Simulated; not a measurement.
# Na (P6_3/mmc): equation of state with a fit from a Python script

Where is the equilibrium volume of Na (P6_3/mmc), and how stiff is it? Aim: an equation of state with a fit, for Na (P6_3/mmc), run from a script.

This is Na in the hcp structure; at room conditions it is bcc.

Program: an electronic-structure code through its Python package. Level of theory: DFT PBEsol, plane waves, PAW. These are calculated values, not measurements.

### 1 The structure

It takes space group P6_3/mmc (No. 194, hexagonal). The conventional cell has a = 3.767 Å, b = 3.767 Å, c = 6.154 Å, α = 90.00°, β = 90.00°, γ = 120.00°. Na (site symmetry -6m2) is surrounded by 12 Na at 3.77 Å.

No structure file is read: the coordinates are typed or built in the script.

### 2 Script

eos.py reads:

```python
'''Bulk modulus of Na from an E(V) curve.'''

import dft as az
from ase.eos import EquationOfState
from ase.units import GPa
import numpy as np

VECTORS = np.array([
    [3.767, 0.0, 0.0],
    [-1.8835, 3.262318, 0.0],
    [0.0, 0.0, 6.154],
])
SITES = [
    ('Na', (1 / 3, 2 / 3, 0.25)),
    ('Na', (2 / 3, 1 / 3, 0.75)),
]


def build(cell):
    crystal = az.Crystal(lattice=az.Lattice.of(cell))
    for symbol, position in SITES:
        crystal = crystal.atom(symbol, position)
    return crystal


def main() -> None:
    # scale the volume, keep shape and fractions
    volumes, energies, pressures = [], [], []
    for scale in np.linspace(0.88, 1.12, 7):
        cell = VECTORS * scale ** (1 / 3)
        setup = build(cell).calculation()
        setup = setup.functional('pbesol')
        setup = setup.basis(550).occupations('fermi_dirac', width=0.15)
        setup = setup.kpoints(9, 9, 5).stress()
        summary = setup.run().report
        volumes.append(abs(np.linalg.det(cell)) / len(SITES))
        energies.append(summary['free_energy_ev'] / len(SITES))
        pressures.append(np.trace(summary['stress_gpa']) / 3)
        print(f'V = {volumes[-1]:8.4f} A^3/atom  F = {energies[-1]:.5f} eV/atom  P = {pressures[-1]:8.3f} GPa')

    eos = EquationOfState(volumes, energies, eos='sj')
    v0, e0, bulk = eos.fit()
    print(f'V0 = {v0:.4f} A^3/atom, E0 = {e0:.5f} eV/atom, B = {bulk / GPa:.1f} GPa')


if __name__ == '__main__':
    main()
```

### 3 The calls as engine input

The engine receives this input (first run):

```yaml
crystal:
  lattice:
    - [3.6098557203111015, 0.0, 0.0]
    - [-1.8049278601555507, 3.12622704905067, 0.0]
    - [0.0, 0.0, 5.8972795600728745]
  atoms:
    - { symbol: Na, position: [0.3333333333333333, 0.6666666666666666, 0.25] }
    - { symbol: Na, position: [0.6666666666666666, 0.3333333333333333, 0.75] }
basis:
  ecutwfc: 550.0
kpoints:
  mp_grid:
    grid: [9, 9, 5]
hamiltonian:
  xc: pbesol
scf:
  occupations:
    method: fermi_dirac
    width: 0.15
output:
  stress: true
```

### 4 The run

The run is started by

```console
$ python eos.py
```

Log:

```text
V =  33.2761 A^3/atom  F = -1475.88083 eV/atom  P =    0.849 GPa
V =  34.7886 A^3/atom  F = -1475.88670 eV/atom  P =    0.408 GPa
V =  36.3012 A^3/atom  F = -1475.88878 eV/atom  P =    0.045 GPa
V =  37.8137 A^3/atom  F = -1475.88775 eV/atom  P =   -0.253 GPa
V =  39.3263 A^3/atom  F = -1475.88416 eV/atom  P =   -0.500 GPa
V =  40.8388 A^3/atom  F = -1475.87846 eV/atom  P =   -0.703 GPa
V =  42.3514 A^3/atom  F = -1475.87100 eV/atom  P =   -0.871 GPa
V0 = 36.5128 A^3/atom, E0 = -1475.88881 eV/atom, B = 7.7 GPa
```

It took 17 s on 1 thread of Arm Neoverse V1, shared host; peak memory 0.41 GiB.

### 5 What changed from run to run

The engine's inputs for some of the other runs:

Run 4, against run 1:

```diff
@@ -3,3 +3,3 @@
-    - [3.6098557203111015, 0.0, 0.0]
-    - [-1.8049278601555507, 3.12622704905067, 0.0]
-    - [0.0, 0.0, 5.8972795600728745]
+    - [3.767, 0.0, 0.0]
+    - [-1.8835, 3.262318, 0.0]
+    - [0.0, 0.0, 6.154]
```

Run 5, against run 1:

```diff
@@ -3,3 +3,3 @@
-    - [3.6098557203111015, 0.0, 0.0]
-    - [-1.8049278601555507, 3.12622704905067, 0.0]
-    - [0.0, 0.0, 5.8972795600728745]
+    - [3.8165714741906074, 0.0, 0.0]
+    - [-1.9082857370953037, 3.305248159951833, 0.0]
+    - [0.0, 0.0, 6.23498297110937]
```

Run 6, against run 1:

```diff
@@ -3,3 +3,3 @@
-    - [3.6098557203111015, 0.0, 0.0]
-    - [-1.8049278601555507, 3.12622704905067, 0.0]
-    - [0.0, 0.0, 5.8972795600728745]
+    - [3.8648876346786705, 0.0, 0.0]
+    - [-1.9324438173393352, 3.3470911862462573, 0.0]
+    - [0.0, 0.0, 6.313915185509035]
```

### 6 Run by run

The 7 runs, in the order started:

```csv
run,volume (Å³/atom),energy from run 3 (meV/atom),pressure (GPa),SCF cycles,CPU time (s)
1,33.276,7.95,0.85,6,1.8
2,34.789,2.08,0.41,6,1.9
3,36.301,0.00,0.05,6,2
4,37.814,1.03,-0.25,6,2.1
5,39.326,4.62,-0.50,7,2.4
6,40.839,10.32,-0.70,7,2.7
7,42.351,17.78,-0.87,7,2.7
```

Energies are free energies F = E - TS of the smeared occupations. 

### 7 Outcome

```
                      quantity           value
                 runs compared               7
               range of energy  17.78 meV/atom
lowest point, volume (Å³/atom)          36.301
      equilibrium volume (fit)   36.51 Å³/atom
            bulk modulus (fit)           8 GPa
```

In words: From that minimum the energy rises by 8.0 meV an atom on the compressed side and 17.8 meV on the expanded side. What to keep in mind:
- Shape and fractional positions are held along the curve, so the bulk modulus is an upper value where they are free to relax, by a factor of two or more in layered or hydrogen-bonded cells.
- The smearing is wide enough that free energy and stress hold a thermal part of the electrons.
- Pressure is positive in compression.
- This isn't the structure that Na takes at ambient conditions.
